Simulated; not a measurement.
# CH10BNSi2: single points with varied inputs

Aim: run CH10BNSi2 under a spread of inputs, and see what each costs and gives.

Method: the settings change from run to run; program: unnamed code, Gaussian basis.

## Step 1: The geometry

An earlier PBE0-D4 in a triple-zeta def2 set relaxation fixed the geometry.

15 atoms, charge 0, spin multiplicity 1.

Atoms are counted from 1 here; the program's logs count them from 0.

Bond lengths: C1–B2 1.563 Å, C1–H6 1.090 Å, C1–H7 1.096 Å, C1–H8 1.096 Å, B2–N3 1.420 Å, B2–H9 1.211 Å, N3–Si4 1.755 Å, N3–Si5 1.748 Å, Si4–H10 1.484 Å, Si4–H11 1.489 Å, Si4–H12 1.483 Å, Si5–H13 1.481 Å, Si5–H14 1.486 Å, Si5–H15 1.486 Å. Angles: B2–C1–H6 116.3°, B2–C1–H7 109.1°, B2–C1–H8 109.2°, H6–C1–H7 108.3°, H6–C1–H8 108.3°, H7–C1–H8 105.0°, C1–B2–N3 126.9°, C1–B2–H9 117.7°, N3–B2–H9 115.4°, B2–N3–Si4 114.1°, B2–N3–Si5 127.9°, Si4–N3–Si5 118.1°, N3–Si4–H10 111.0°, N3–Si4–H11 107.3°, N3–Si4–H12 110.9°, H10–Si4–H11 109.0°, H10–Si4–H12 109.5°, H11–Si4–H12 109.0° and more.

## Step 2: B2PLYP/STO-3G

Options: relativity set to none, the search for lower states set to full.

File in.yaml:

```yaml
crystal:
  periodic: [false, false, false]
  atoms:
    - {symbol: C, position_ang: [0.513120, 1.629107, -1.488819]}
    - {symbol: B, position_ang: [-0.320237, 0.400460, -0.999823]}
    - {symbol: N, position_ang: [-0.151506, -0.315045, 0.214947]}
    - {symbol: Si, position_ang: [-1.262562, -1.658401, 0.414877]}
    - {symbol: Si, position_ang: [1.005739, -0.009061, 1.488232]}
    - {symbol: H, position_ang: [1.312529, 1.964603, -0.827709]}
    - {symbol: H, position_ang: [0.948968, 1.400146, -2.468303]}
    - {symbol: H, position_ang: [-0.161677, 2.474103, -1.669167]}
    - {symbol: H, position_ang: [-1.206832, 0.000145, -1.720253]}
    - {symbol: H, position_ang: [-2.666914, -1.182935, 0.470257]}
    - {symbol: H, position_ang: [-0.924292, -2.325282, 1.702213]}
    - {symbol: H, position_ang: [-1.114483, -2.636500, -0.690348]}
    - {symbol: H, position_ang: [1.791350, 1.213643, 1.204382]}
    - {symbol: H, position_ang: [1.929150, -1.166067, 1.621705]}
    - {symbol: H, position_ang: [0.285847, 0.160384, 2.777208]}
basis:
  gaussian: {orbitals: STO-3G}
hamiltonian: {xc: {name: B2PLYP}, pseudopotentials: {relativity: none}}
scf: {lower_state_search: full}
output: {forces: true}
```

On the command line:

```
> dft run in.yaml --threads 2 --pin off --events-out ev --progress --plain --max-ram 32768MiB --backend cpu
```

The program printed, shortened:

```text
Functional definition: B2PLYP
  name "B2PLYP"
  cite "Grimme, J. Chem. Phys. 124, 034108 (2006) doi:10.1063/1.2148954"
  cite "Becke, Phys. Rev. A 38, 3098 (1988) doi:10.1103/PhysRevA.38.3098"
  cite "Lee, Yang & Parr, Phys. Rev. B 37, 785 (1988) doi:10.1103/PhysRevB.37.785"
[...]
536 factors; integrals over basis functions are off by at most 8.4e-5 eV
[...]
mean field -18884.32172380 eV, -693.9860230965 hartree, gradient 9.3e-7 eV, S^2 0.000000; 0 other end points of the search recorded, 0 dependent functions left out
13 core orbitals not correlated: weight in the atoms' cores, before any rotation towards them, 1.000 or more for the frozen orbitals, at most 0.000 for the correlated occupied ones
reference -18884.32186277 eV, -693.9860282038 hartree; 15, 15 occupied and 15, 15 virtual orbitals, 536 factors
second order -8.07163448 eV of doubles, -0.00000000 eV of singles
[...]
Total energy: -18886.50120408 eV, -694.0661175197 hartree
Atom 0 at     0.513120     1.629107    -1.488819 Å, force     0.036261     0.320787    -0.359216 eV/Å
Atom 1 at    -0.320237     0.400460    -0.999823 Å, force    -0.792853    -1.273552     0.606186 eV/Å
Atom 2 at    -0.151506    -0.315045     0.214947 Å, force    -0.366429     0.693377    -1.469578 eV/Å
Atom 3 at    -1.262562    -1.658401     0.414877 Å, force    -1.086277    -1.554932     0.484458 eV/Å
Atom 4 at     1.005739    -0.009061     1.488232 Å, force     1.362530     0.571061     1.265657 eV/Å
Atom 5 at     1.312529     1.964603    -0.827709 Å, force     0.172676     0.076908     0.132617 eV/Å
Atom 6 at     0.948968     1.400146    -2.468303 Å, force     0.184756    -0.020937    -0.122218 eV/Å
Atom 7 at    -0.161677     2.474103    -1.669167 Å, force    -0.056247     0.208306     0.047049 eV/Å
Atom 8 at    -1.206832     0.000145    -1.720253 Å, force     0.736189     0.394823     0.499211 eV/Å
Atom 9 at    -2.666914    -1.182935     0.470257 Å, force     0.993614    -0.343634    -0.040558 eV/Å
Atom 10 at    -0.924292    -2.325282     1.702213 Å, force    -0.317455     0.472213    -1.011200 eV/Å
Atom 11 at    -1.114483    -2.636500    -0.690348 Å, force    -0.116713     0.689314     0.787485 eV/Å
Atom 12 at     1.791350     1.213643     1.204382 Å, force    -0.551144    -0.899842     0.240766 eV/Å
Atom 13 at     1.929150    -1.166067     1.621705 Å, force    -0.698945     0.812866    -0.110958 eV/Å
Atom 14 at     0.285847     0.160384     2.777208 Å, force     0.500035    -0.146757    -0.949699 eV/Å
Dipole moment:     0.054375    -0.162072     0.298728 e Å
```

It took 2.9 s on 2 threads of AMD EPYC 7R13, shared host.

Largest force 1.958 eV/Å, dipole 1.65 D.

## Step 3: LC-wPBE/STO-3G

Set apart from the defaults: finite nuclei.

Edit in.yaml of step 2 so:

```diff
@@ -19,5 +19,4 @@
 basis:
-  gaussian: {orbitals: STO-3G}
-hamiltonian: {xc: {name: B2PLYP}, pseudopotentials: {relativity: none}}
-scf: {lower_state_search: full}
+  gaussian: {orbitals: STO-3G, nuclear_model: gaussian}
+hamiltonian: {xc: {name: LC-wPBE}}
 output: {forces: true}
```

Launched as before.

The program printed, shortened:

```text
Functional definition: LC-wPBE
  name "LC-wPBE"
  cite "Vydrov & Scuseria, J. Chem. Phys. 125, 234109 (2006) doi:10.1063/1.2409292"
  cite "Heyd & Scuseria, J. Chem. Phys. 120, 7274 (2004) doi:10.1063/1.1668634"
  cite "Ernzerhof & Perdew, J. Chem. Phys. 109, 3313 (1998) doi:10.1063/1.476928"
  cite "Perdew, Burke & Ernzerhof, Phys. Rev. Lett. 77, 3865 (1996) doi:10.1103/PhysRevLett.77.3865"
  parent pbe
[...]
536 factors; integrals over basis functions are off by at most 8.4e-5 eV
264 factors; integrals over basis functions are off by at most 3.4e-6 eV
[...]
mean field -18892.39971095 eV, -694.2828836489 hartree, gradient 7.3e-5 eV, S^2 0.000000; 0 other end points of the search recorded, 0 dependent functions left out
[...]
reference -18892.39971095 eV, -694.2828836491 hartree; 28, 28 occupied and 15, 15 virtual orbitals, 536 factors
[...]
Atom 5 at     1.312529     1.964603    -0.827709 Å, force     0.035960     0.000868     0.042620 eV/Å
Atom 6 at     0.948968     1.400146    -2.468303 Å, force     0.090963    -0.013318     0.043942 eV/Å
Atom 7 at    -0.161677     2.474103    -1.669167 Å, force     0.029848     0.041456     0.083970 eV/Å
Atom 8 at    -1.206832     0.000145    -1.720253 Å, force     0.759031     0.397514     0.528332 eV/Å
Atom 9 at    -2.666914    -1.182935     0.470257 Å, force     1.051411    -0.341859    -0.046040 eV/Å
Atom 10 at    -0.924292    -2.325282     1.702213 Å, force    -0.321192     0.501901    -1.053649 eV/Å
Atom 11 at    -1.114483    -2.636500    -0.690348 Å, force    -0.107648     0.736218     0.817994 eV/Å
Atom 12 at     1.791350     1.213643     1.204382 Å, force    -0.582604    -0.936735     0.241904 eV/Å
Atom 13 at     1.929150    -1.166067     1.621705 Å, force    -0.737872     0.855151    -0.129219 eV/Å
Atom 14 at     0.285847     0.160384     2.777208 Å, force     0.516816    -0.149267    -1.004900 eV/Å
Dipole moment:     0.053218    -0.155004     0.287548 e Å
```

It took 1.6 s on 2 threads of AMD EPYC 7R13, shared host.

Largest force 1.834 eV/Å, dipole 1.59 D.

## Step 4: PBE0-DH/def2-TZVPP

Edit in.yaml of step 3 so:

```diff
@@ -19,4 +19,4 @@
 basis:
-  gaussian: {orbitals: STO-3G, nuclear_model: gaussian}
-hamiltonian: {xc: {name: LC-wPBE}}
+  gaussian: {orbitals: def2-TZVPP}
+hamiltonian: {xc: {name: PBE0-DH}}
 output: {forces: true}
```

On the command line:

```
> dft run in.yaml --threads 2 --pin off --events-out ev --progress --plain --max-ram 32768MiB --backend cuda --devices 0, --max-vram 18GiB
```

The program printed, shortened:

```text
Functional definition: PBE0-DH
  name "PBE0-DH"
  cite "Brémond & Adamo, J. Chem. Phys. 135, 024106 (2011) doi:10.1063/1.3604569"
  cite "Perdew, Burke & Ernzerhof, Phys. Rev. Lett. 77, 3865 (1996) doi:10.1103/PhysRevLett.77.3865"
[...]
1809 factors; integrals over basis functions are off by at most 1.3e-3 eV
[...]
mean field -19110.51082882 eV, -702.2983193897 hartree, gradient 3.0e-6 eV, S^2 0.000000; 0 other end points of the search recorded, 0 dependent functions left out
13 core orbitals not correlated: weight in the atoms' cores, before any rotation towards them, 1.000 or more for the frozen orbitals, at most 0.000 for the correlated occupied ones
reference -19110.51085559 eV, -702.2983203736 hartree; 15, 15 occupied and 289, 289 virtual orbitals, 1809 factors
second order -25.03496735 eV of doubles, -0.00000000 eV of singles
[...]
Atom 5 at     1.312529     1.964603    -0.827709 Å, force    -0.113141    -0.048961    -0.091712 eV/Å
Atom 6 at     0.948968     1.400146    -2.468303 Å, force    -0.058637     0.024003     0.134303 eV/Å
Atom 7 at    -0.161677     2.474103    -1.669167 Å, force     0.086551    -0.116323     0.029874 eV/Å
Atom 8 at    -1.206832     0.000145    -1.720253 Å, force     0.067356     0.031198     0.052288 eV/Å
Atom 9 at    -2.666914    -1.182935     0.470257 Å, force     0.103365    -0.037519    -0.006794 eV/Å
Atom 10 at    -0.924292    -2.325282     1.702213 Å, force    -0.021809     0.050650    -0.092036 eV/Å
Atom 11 at    -1.114483    -2.636500    -0.690348 Å, force    -0.014586     0.073288     0.081449 eV/Å
Atom 12 at     1.791350     1.213643     1.204382 Å, force    -0.058712    -0.090895     0.020809 eV/Å
Atom 13 at     1.929150    -1.166067     1.621705 Å, force    -0.068043     0.085270    -0.008283 eV/Å
Atom 14 at     0.285847     0.160384     2.777208 Å, force     0.053830    -0.013942    -0.094372 eV/Å
Dipole moment:     0.057909     0.042295     0.027135 e Å
```

It took 14 s on 1 × H100 (card shared with other runs) with 2 threads of AMD EPYC 7R13, shared host; peak host memory 1.6 GiB.

Largest force 0.154 eV/Å, dipole 0.37 D.

## Step 5: r2SCAN/def2-TZVPD

Edit in.yaml of step 4 so:

```diff
@@ -19,4 +19,4 @@
 basis:
-  gaussian: {orbitals: def2-TZVPP}
-hamiltonian: {xc: {name: PBE0-DH}}
+  gaussian: {orbitals: def2-TZVPD}
+hamiltonian: {xc: {name: r2SCAN}}
 output: {forces: true}
```

Same command.

The program printed, shortened:

```text
Functional definition: r2SCAN
  name "r2SCAN"
  cite "Furness, Kaplan, Ning, Perdew & Sun, J. Phys. Chem. Lett. 11, 8208 (2020) doi:10.1021/acs.jpclett.0c02405"
  cite "Furness, Kaplan, Ning, Perdew & Sun, J. Phys. Chem. Lett. 11, 9248 (2020) doi:10.1021/acs.jpclett.0c03077"
  parent r2scan
[...]
1578 factors; their error is unknown
[...]
mean field -19121.76329142 eV, -702.7118397630 hartree, gradient 1.4e-5 eV, S^2 0.000000; 0 other end points of the search recorded, 0 dependent functions left out
[...]
reference -19121.76331043 eV, -702.7118404617 hartree; 28, 28 occupied and 259, 259 virtual orbitals, 1578 factors
Total energy: -19121.76331043 eV, -702.7118404617 hartree
Atom 0 at     0.513120     1.629107    -1.488819 Å, force     0.000659    -0.017043     0.021107 eV/Å
Atom 1 at    -0.320237     0.400460    -0.999823 Å, force    -0.026457     0.080657    -0.148321 eV/Å
[...]
Atom 5 at     1.312529     1.964603    -0.827709 Å, force     0.003337     0.013802    -0.015988 eV/Å
Atom 6 at     0.948968     1.400146    -2.468303 Å, force    -0.001701     0.015219    -0.010977 eV/Å
Atom 7 at    -0.161677     2.474103    -1.669167 Å, force     0.005180     0.009590    -0.015097 eV/Å
Atom 8 at    -1.206832     0.000145    -1.720253 Å, force    -0.000810     0.005560    -0.008008 eV/Å
Atom 9 at    -2.666914    -1.182935     0.470257 Å, force     0.016857    -0.008837    -0.001673 eV/Å
Atom 10 at    -0.924292    -2.325282     1.702213 Å, force    -0.010035     0.003214    -0.018371 eV/Å
Atom 11 at    -1.114483    -2.636500    -0.690348 Å, force    -0.005592     0.011727     0.015966 eV/Å
Atom 12 at     1.791350     1.213643     1.204382 Å, force    -0.008730    -0.023262     0.017120 eV/Å
Atom 13 at     1.929150    -1.166067     1.621705 Å, force    -0.008856     0.013187     0.003106 eV/Å
Atom 14 at     0.285847     0.160384     2.777208 Å, force     0.013272    -0.002492    -0.012664 eV/Å
Dipole moment:     0.063295     0.050763     0.023339 e Å
```

Wall time 11 s (1 × H100 (card shared with other runs) with 2 threads of AMD EPYC 7R13, shared host); peak host memory 0.85 GiB.

Largest force 0.171 eV/Å, dipole 0.41 D.

## Step 6: PBEsol/aug-cc-pVTZ

Options: coordinates scaled by 1.25, D4 dispersion, the search for lower states set to off.

File in.yaml:

```yaml
crystal:
  periodic: [false, false, false]
  atoms:
    - {symbol: C, position_ang: [0.641400, 2.036384, -1.861024]}
    - {symbol: B, position_ang: [-0.400297, 0.500575, -1.249778]}
    - {symbol: N, position_ang: [-0.189383, -0.393806, 0.268684]}
    - {symbol: Si, position_ang: [-1.578202, -2.073001, 0.518596]}
    - {symbol: Si, position_ang: [1.257174, -0.011326, 1.860289]}
    - {symbol: H, position_ang: [1.640661, 2.455753, -1.034636]}
    - {symbol: H, position_ang: [1.186210, 1.750182, -3.085379]}
    - {symbol: H, position_ang: [-0.202097, 3.092629, -2.086459]}
    - {symbol: H, position_ang: [-1.508540, 0.000181, -2.150316]}
    - {symbol: H, position_ang: [-3.333643, -1.478669, 0.587821]}
    - {symbol: H, position_ang: [-1.155365, -2.906602, 2.127766]}
    - {symbol: H, position_ang: [-1.393103, -3.295625, -0.862935]}
    - {symbol: H, position_ang: [2.239187, 1.517054, 1.505477]}
    - {symbol: H, position_ang: [2.411438, -1.457584, 2.027131]}
    - {symbol: H, position_ang: [0.357308, 0.200480, 3.471510]}
basis:
  gaussian: {orbitals: aug-cc-pVTZ}
hamiltonian: {xc: {name: PBEsol}, dispersion: d4}
scf: {lower_state_search: off}
output: {forces: true}
```

Launched as before.

The program printed, shortened:

```text
Functional definition: PBEsol
  name "PBEsol"
  cite "Perdew et al., Phys. Rev. Lett. 100, 136406 (2008) doi:10.1103/PhysRevLett.100.136406"
  cite "Perdew, Burke & Ernzerhof, Phys. Rev. Lett. 77, 3865 (1996) doi:10.1103/PhysRevLett.77.3865"
  parent pbesol
[...]
1945 factors; their error is unknown
[...]
mean field -19056.22932823 eV, -700.3035110363 hartree, gradient 5.1e-6 eV, S^2 0.000000; 0 other end points of the search recorded, 0 dependent functions left out
[...]
reference -19056.22945428 eV, -700.3035156685 hartree; 28, 28 occupied and 440, 440 virtual orbitals, 1945 factors
Total energy: -19056.39369091 eV, -700.3095512534 hartree
Atom 0 at     0.641400     2.036384    -1.861024 Å, force     0.139377     0.531786    -0.513327 eV/Å
Atom 1 at    -0.400297     0.500575    -1.249778 Å, force     0.346655    -0.716195     1.448084 eV/Å
[...]
Atom 7 at    -0.202097     3.092629    -2.086459 Å, force     2.525277    -3.240457     0.748221 eV/Å
Atom 8 at    -1.508540     0.000181    -2.150316 Å, force     2.418590     0.998943     2.086500 eV/Å
Atom 9 at    -3.333643    -1.478669     0.587821 Å, force     2.693766    -0.839994    -0.130070 eV/Å
Atom 10 at    -1.155365    -2.906602     2.127766 Å, force    -0.583110     1.320049    -2.428893 eV/Å
Atom 11 at    -1.393103    -3.295625    -0.862935 Å, force    -0.242392     1.915187     2.066508 eV/Å
Atom 12 at     2.239187     1.517054     1.505477 Å, force    -1.564763    -2.325285     0.432018 eV/Å
Atom 13 at     2.411438    -1.457584     2.027131 Å, force    -1.788751     2.163692    -0.313680 eV/Å
Atom 14 at     0.357308     0.200480     3.471510 Å, force     1.298886    -0.334132    -2.490642 eV/Å
Dipole moment:     0.046688    -0.063005     0.153584 e Å
Checks for a lower state left out: stability, starts, cluster_reference, orbital_swaps, neighbouring_geometries, increment
```

It took 9.5 s on 1 × H100 (card shared with other runs) with 2 threads of AMD EPYC 7R13, shared host; peak host memory 1 GiB.

Largest force 4.222 eV/Å, dipole 0.83 D.

[end of part 1 of 2]
